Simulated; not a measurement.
# Pb: biaxial against axial strain, part 2 of 2

Aim: for Pb, strain the cell in the xy plane and along z independently.

DFT PBEsol, scalar-relativistic, plane waves, PAW.

## Step 9: At p = 0.050, q = -0.050

This is Pb in the hcp structure; at room conditions it is fcc.

input.yaml reads:

```yaml
crystal:
  lattice:
    - [3.6540007251, 0.0, 0.0]
    - [-1.8270003626, 3.1644574534, 0.0]
    - [0.0, 0.0, 5.3105]
  atoms:
    - { symbol: Pb, position: [0.3333333333, 0.6666666667, 0.25] }
    - { symbol: Pb, position: [0.6666666667, 0.3333333333, 0.75] }
basis:
  ecutwfc: 420
kpoints:
  mp_grid: { grid: [15, 15, 10] }
hamiltonian:
  xc: pbesol
scf:
  occupations: { method: gaussian, width: 0.15 }
output:
  forces: true
  stress: true
  eigenvalues: true
```

Started as:

```
> dft run input.yaml --threads 1 --pin off --max-ram 1228MiB --backend cpu --events-out ev --progress --plain --runs-dir out
```

Output (excerpt; [...] marks lines left out):

```text
[...]
SCF converged after 7 iterations
Free energy (F): -23509.787238 eV
[...]
E sigma→0 (E₀):  -23509.779731 eV
Entropy (-TS):   -0.015013 eV (-7.507 meV/atom)
Fermi energy:    10.569283 eV
[...]
--- Forces (eV/Å), atoms counted from 1 ---
  atom   1  Pb     0.00000000     0.00000000     0.00000000
  atom   2  Pb    -0.00000000    -0.00000000     0.00000000
[...]
--- Stress (GPa, compression-positive) ---
       -1.989992      -0.000000       0.000000
       -0.000000      -1.989992       0.000000
        0.000000       0.000000       1.759400
  P = ⅓ Tr σ = -0.7402 GPa (-7.402 kbar)
--- Band table (eV; the first three rows and the last of 162) ---
  k-point 0: bands = ["-6.4423", "-6.3923", "-6.3923", "-6.3725", "-6.3725", "-6.3441", "-6.3441", "-6.3353", "-6.1347", "-6.1347", "-1.1115", "3.4809", "6.7704", "14.8244", "14.8244", "16.9616", "16.9616", "17.9435"]
[...]
```

Wall time 10 s (1 thread of an Arm CPU, shared host); peak memory 0.41 GiB.

## Step 10: At p = 0.050, q = 0.000

Edit input.yaml of step 9 so:

```diff
@@ -4,3 +4,3 @@
     - [-1.8270003626, 3.1644574534, 0.0]
-    - [0.0, 0.0, 5.3105]
+    - [0.0, 0.0, 5.59]
   atoms:
```

Started as:

```
> dft run input.yaml --threads 1 --pin off --max-ram 1228MiB --backend cpu --events-out ev --progress --plain --runs-dir out
```

Output (excerpt; [...] marks lines left out):

```text
Warning: RAYON_NUM_THREADS=1 ignored (pool sized by the plan → 1); use --threads N
[...]
Pseudopotentials: kind: paw
Pseudopotential: Pb, paw, valence charge 14, recommended cutoff 420 eV (normal), Pb.paw
Functional definition: PBEsol
[...]
Crystal: 2 atoms, lattice volume = 64.637 Å³
Basis set: ecut = 420 eV, 1255 PW (Γ), exchange–correlation on 50×50×80 points (8 copies of the dense FFT grid, shifted against one another)
Bands: 18, of which v1, the nominal top of the filled ones, is band 14 counted from 1 (13 counted from 0)
Symmetry: 24 space group operations
Space group: P63/mmc (ITA 194), of the structure as read, at distance tolerance 4.0e-5 Å
k-points: 162 of 2250
[...]
SCF iter   1: F=—  HF=-23509.790845 eV  |F-HF|=—  |Δ(HF+E_count)|=         —  Δρ=1.82e-3  dr2=1.95e-3  ethr=1.77e-3  ⟨swp⟩=5.6  Hψ=13063  notcnv=0
[...]
SCF iter   7: F=-23509.788357 eV  HF=-23509.788357 eV  |F-HF|=2.24e-8  |Δ(HF+E_count)|=   2.48e-7  Δρ=5.82e-6  dr2=2.53e-8  ethr=3.57e-10  ⟨swp⟩=5.5  Hψ=14128  notcnv=0
[...]
SCF converged after 7 iterations
Free energy (F): -23509.788357 eV
[...]
E sigma→0 (E₀):  -23509.780153 eV
Entropy (-TS):   -0.016409 eV (-8.205 meV/atom)
Fermi energy:    9.838301 eV
[...]
--- Forces (eV/Å), atoms counted from 1 ---
  atom   1  Pb     0.00000000     0.00000000     0.00000000
  atom   2  Pb    -0.00000000    -0.00000000     0.00000000
[...]
--- Stress (GPa, compression-positive) ---
       -3.709434      -0.000000       0.000000
       -0.000000      -3.709434       0.000000
        0.000000       0.000000      -1.148732
  P = ⅓ Tr σ = -2.8559 GPa (-28.559 kbar)
--- Band table (eV; the first three rows and the last of 162) ---
  k-point 0: bands = ["-7.1144", "-7.0761", "-7.0761", "-7.0626", "-7.0567", "-7.0567", "-7.0554", "-7.0554", "-6.8729", "-6.8729", "-1.4867", "2.3154", "6.1140", "14.3969", "14.3969", "16.2508", "16.2508", "17.4940"]
[...]
```

It took 11 s on 1 thread of an Arm CPU, shared host; peak memory 0.41 GiB.

## Step 11: Point p = 0.050, q = 0.050

Edit input.yaml of step 10 so:

```diff
@@ -4,3 +4,3 @@
     - [-1.8270003626, 3.1644574534, 0.0]
-    - [0.0, 0.0, 5.59]
+    - [0.0, 0.0, 5.8695]
   atoms:
```

Started as:

```
> dft run input.yaml --threads 1 --pin off --max-ram 1228MiB --backend cpu --events-out ev --progress --plain --runs-dir out
```

Output (excerpt; [...] marks lines left out):

```text
[...]
SCF converged after 7 iterations
Free energy (F): -23509.742166 eV
[...]
E sigma→0 (E₀):  -23509.735745 eV
Entropy (-TS):   -0.012842 eV (-6.421 meV/atom)
Fermi energy:    9.161029 eV
[...]
--- Forces (eV/Å), atoms counted from 1 ---
  atom   1  Pb     0.00000000     0.00000000    -0.00000000
  atom   2  Pb    -0.00000000    -0.00000000     0.00000000
[...]
--- Stress (GPa, compression-positive) ---
       -4.827891      -0.000000       0.000000
       -0.000000      -4.827891       0.000000
        0.000000       0.000000      -3.583941
  P = ⅓ Tr σ = -4.4132 GPa (-44.132 kbar)
--- Band table (eV; the first three rows and the last of 162) ---
  k-point 0: bands = ["-7.7481", "-7.7314", "-7.7250", "-7.7250", "-7.7101", "-7.7101", "-7.6813", "-7.6813", "-7.5515", "-7.5515", "-1.8429", "1.2951", "5.5534", "13.9936", "13.9936", "15.5842", "15.5842", "16.1026"]
[...]
```

It took 10 s on 1 thread of an Arm CPU, shared host; peak memory 0.42 GiB.

## Step 12: p = -0.050, q = -0.025

Edit input.yaml of step 11 so:

```diff
@@ -2,5 +2,5 @@
   lattice:
-    - [3.6540007251, 0.0, 0.0]
-    - [-1.8270003626, 3.1644574534, 0.0]
-    - [0.0, 0.0, 5.8695]
+    - [3.306000656, 0.0, 0.0]
+    - [-1.653000328, 2.8630805531, 0.0]
+    - [0.0, 0.0, 5.45025]
   atoms:
```

Started as:

```
> dft run input.yaml --threads 1 --pin off --max-ram 1228MiB --backend cpu --events-out ev --progress --plain --runs-dir out
```

Output (excerpt; [...] marks lines left out):

```text
[...]
SCF converged after 7 iterations
Free energy (F): -23509.654145 eV
[...]
E sigma→0 (E₀):  -23509.648962 eV
Entropy (-TS):   -0.010367 eV (-5.184 meV/atom)
Fermi energy:    13.352928 eV
[...]
--- Forces (eV/Å), atoms counted from 1 ---
  atom   1  Pb    -0.00000000    -0.00000000     0.00000000
  atom   2  Pb     0.00000000     0.00000000     0.00000000
[...]
--- Stress (GPa, compression-positive) ---
        9.690687       0.000000       0.000000
        0.000000       9.690687       0.000000
        0.000000       0.000000      10.605611
  P = ⅓ Tr σ = 9.9957 GPa (99.957 kbar)
--- Band table (eV; the first three rows and the last of 162) ---
  k-point 0: bands = ["-3.8930", "-3.8088", "-3.7749", "-3.7749", "-3.7395", "-3.7395", "-3.6386", "-3.6386", "-3.3852", "-3.3852", "0.3985", "4.9936", "8.2725", "20.0244", "20.0244", "22.0107", "22.1464", "22.1464"]
[...]
```

Run time: 8.8 s. Hardware: 1 thread of an Arm CPU, shared host; peak memory 0.39 GiB.

## Step 13: Point p = -0.050, q = 0.025

Edit input.yaml of step 12 so:

```diff
@@ -4,3 +4,3 @@
     - [-1.653000328, 2.8630805531, 0.0]
-    - [0.0, 0.0, 5.45025]
+    - [0.0, 0.0, 5.72975]
   atoms:
```

Started as:

```
> dft run input.yaml --threads 1 --pin off --max-ram 1228MiB --backend cpu --events-out ev --progress --plain --runs-dir out
```

Output (excerpt; [...] marks lines left out):

```text
Warning: RAYON_NUM_THREADS=1 ignored (pool sized by the plan → 1); use --threads N
[...]
Pseudopotentials: kind: paw
Pseudopotential: Pb, paw, valence charge 14, recommended cutoff 420 eV (normal), Pb.paw
Functional definition: PBEsol
[...]
Crystal: 2 atoms, lattice volume = 54.234 Å³
Basis set: ecut = 420 eV, 1051 PW (Γ), exchange–correlation on 48×48×80 points (8 copies of the dense FFT grid, shifted against one another)
Bands: 18, of which v1, the nominal top of the filled ones, is band 14 counted from 1 (13 counted from 0)
Symmetry: 24 space group operations
Space group: P63/mmc (ITA 194), of the structure as read, at distance tolerance 3.8e-5 Å
k-points: 162 of 2250
[...]
SCF iter   1: F=—  HF=-23509.766970 eV  |F-HF|=—  |Δ(HF+E_count)|=         —  Δρ=2.35e-3  dr2=2.58e-3  ethr=1.77e-3  ⟨swp⟩=5.7  Hψ=13627  notcnv=0
[...]
SCF iter   7: F=-23509.763882 eV  HF=-23509.763882 eV  |F-HF|=3.06e-9  |Δ(HF+E_count)|=   7.55e-8  Δρ=2.99e-6  dr2=3.78e-9  ethr=3.57e-10  ⟨swp⟩=6.0  Hψ=13384  notcnv=0
[...]
SCF converged after 7 iterations
Free energy (F): -23509.763882 eV
[...]
E sigma→0 (E₀):  -23509.758385 eV
Entropy (-TS):   -0.010993 eV (-5.497 meV/atom)
Fermi energy:    12.514150 eV
[...]
--- Forces (eV/Å), atoms counted from 1 ---
  atom   1  Pb     0.00000000    -0.00000000     0.00000000
  atom   2  Pb     0.00000000     0.00000000     0.00000000
[...]
--- Stress (GPa, compression-positive) ---
        7.342839       0.000000       0.000000
        0.000000       7.342839       0.000000
        0.000000       0.000000       3.191716
  P = ⅓ Tr σ = 5.9591 GPa (59.591 kbar)
--- Band table (eV; the first three rows and the last of 162) ---
  k-point 0: bands = ["-4.6699", "-4.6398", "-4.5811", "-4.5811", "-4.5566", "-4.5566", "-4.4071", "-4.4071", "-4.2325", "-4.2325", "-0.0557", "3.7137", "7.5916", "19.5123", "19.5123", "19.6162", "21.3511", "21.3511"]
[...]
```

Wall time 8.6 s (1 thread of an Arm CPU, shared host); peak memory 0.4 GiB.

## Step 14: p = -0.025, q = -0.050

Edit input.yaml of step 13 so:

```diff
@@ -2,5 +2,5 @@
   lattice:
-    - [3.306000656, 0.0, 0.0]
-    - [-1.653000328, 2.8630805531, 0.0]
-    - [0.0, 0.0, 5.72975]
+    - [3.3930006733, 0.0, 0.0]
+    - [-1.6965003367, 2.9384247781, 0.0]
+    - [0.0, 0.0, 5.3105]
   atoms:
```

Started as:

```
> dft run input.yaml --threads 1 --pin off --max-ram 1228MiB --backend cpu --events-out ev --progress --plain --runs-dir out
```

Output (excerpt; [...] marks lines left out):

```text
Warning: RAYON_NUM_THREADS=1 ignored (pool sized by the plan → 1); use --threads N
[...]
Pseudopotentials: kind: paw
Pseudopotential: Pb, paw, valence charge 14, recommended cutoff 420 eV (normal), Pb.paw
Functional definition: PBEsol
[...]
Crystal: 2 atoms, lattice volume = 52.946 Å³
Basis set: ecut = 420 eV, 1085 PW (Γ), exchange–correlation on 48×48×72 points (8 copies of the dense FFT grid, shifted against one another)
Bands: 18, of which v1, the nominal top of the filled ones, is band 14 counted from 1 (13 counted from 0)
Symmetry: 24 space group operations
Space group: P63/mmc (ITA 194), of the structure as read, at distance tolerance 3.8e-5 Å
k-points: 162 of 2250
[...]
SCF iter   1: F=—  HF=-23509.702749 eV  |F-HF|=—  |Δ(HF+E_count)|=         —  Δρ=2.53e-3  dr2=2.86e-3  ethr=1.77e-3  ⟨swp⟩=5.8  Hψ=13964  notcnv=0
[...]
SCF iter   7: F=-23509.699456 eV  HF=-23509.699456 eV  |F-HF|=9.07e-9  |Δ(HF+E_count)|=   3.55e-7  Δρ=5.62e-6  dr2=1.10e-8  ethr=3.57e-10  ⟨swp⟩=5.4  Hψ=15491  notcnv=0
[...]
SCF converged after 7 iterations
Free energy (F): -23509.699456 eV
[...]
E sigma→0 (E₀):  -23509.692499 eV
Entropy (-TS):   -0.013914 eV (-6.957 meV/atom)
Fermi energy:    12.926134 eV
[...]
--- Forces (eV/Å), atoms counted from 1 ---
  atom   1  Pb    -0.00000000    -0.00000000    -0.00000000
  atom   2  Pb     0.00000000     0.00000000     0.00000000
[...]
--- Stress (GPa, compression-positive) ---
        6.659402      -0.000000       0.000000
        0.000000       6.659402       0.000000
        0.000000       0.000000      10.046969
  P = ⅓ Tr σ = 7.7886 GPa (77.886 kbar)
--- Band table (eV; the first three rows and the last of 162) ---
  k-point 0: bands = ["-4.2910", "-4.1756", "-4.1719", "-4.1719", "-4.1330", "-4.1330", "-4.1130", "-4.1130", "-3.8191", "-3.8191", "0.1601", "5.1108", "8.1255", "18.7445", "18.7445", "20.9770", "20.9770", "21.9156"]
[...]
```

Wall time 8.7 s (1 thread of an Arm CPU, shared host); peak memory 0.39 GiB.

## Step 15: Results of the scan

Energy above the undisturbed cell in meV/atom; points alike by symmetry are filled in, and a dash was not computed:

```
 p \ q  -0.050  -0.025  0.000  0.025  0.050
-0.050   157.2   104.8   69.6   49.9   41.7
-0.025    82.1       –      –      –      –
 0.000    41.6       –    0.0      –   -1.6
 0.025       –       –      –      –      –
 0.050    38.2       –   37.7      –   60.8
```

Pressure in GPa:

```
 p \ q  -0.050  -0.025  0.000  0.025  0.050
-0.050    12.6    10.0    7.8    6.0    4.5
-0.025     7.8       –      –      –      –
 0.000     4.1       –    1.0      –   -1.3
 0.025       –       –      –      –      –
 0.050    -0.7       –   -2.9      –   -4.4
```

## Step 16: What came out

This closing draws on all 2 parts.

```
                         quantity                                        value
                    highest point  157.2 meV/atom at (p, q) = (-0.050, -0.050)
lowest point away from the origin              -1.6 meV/atom at (0.000, 0.050)
```

**Reading.** Of the points run, the lowest is (0.000, 0.050), 1.6 meV/atom below the undisturbed cell, which was taken as given and not relaxed at this level. At |p| = |q| = 0.050, points where p and q have the same sign cost 109.0 meV/atom on average, those of opposite sign 39.9: stretching in the plane is cheaper with a contraction along z. The runs treat Pb without spin-orbit coupling.
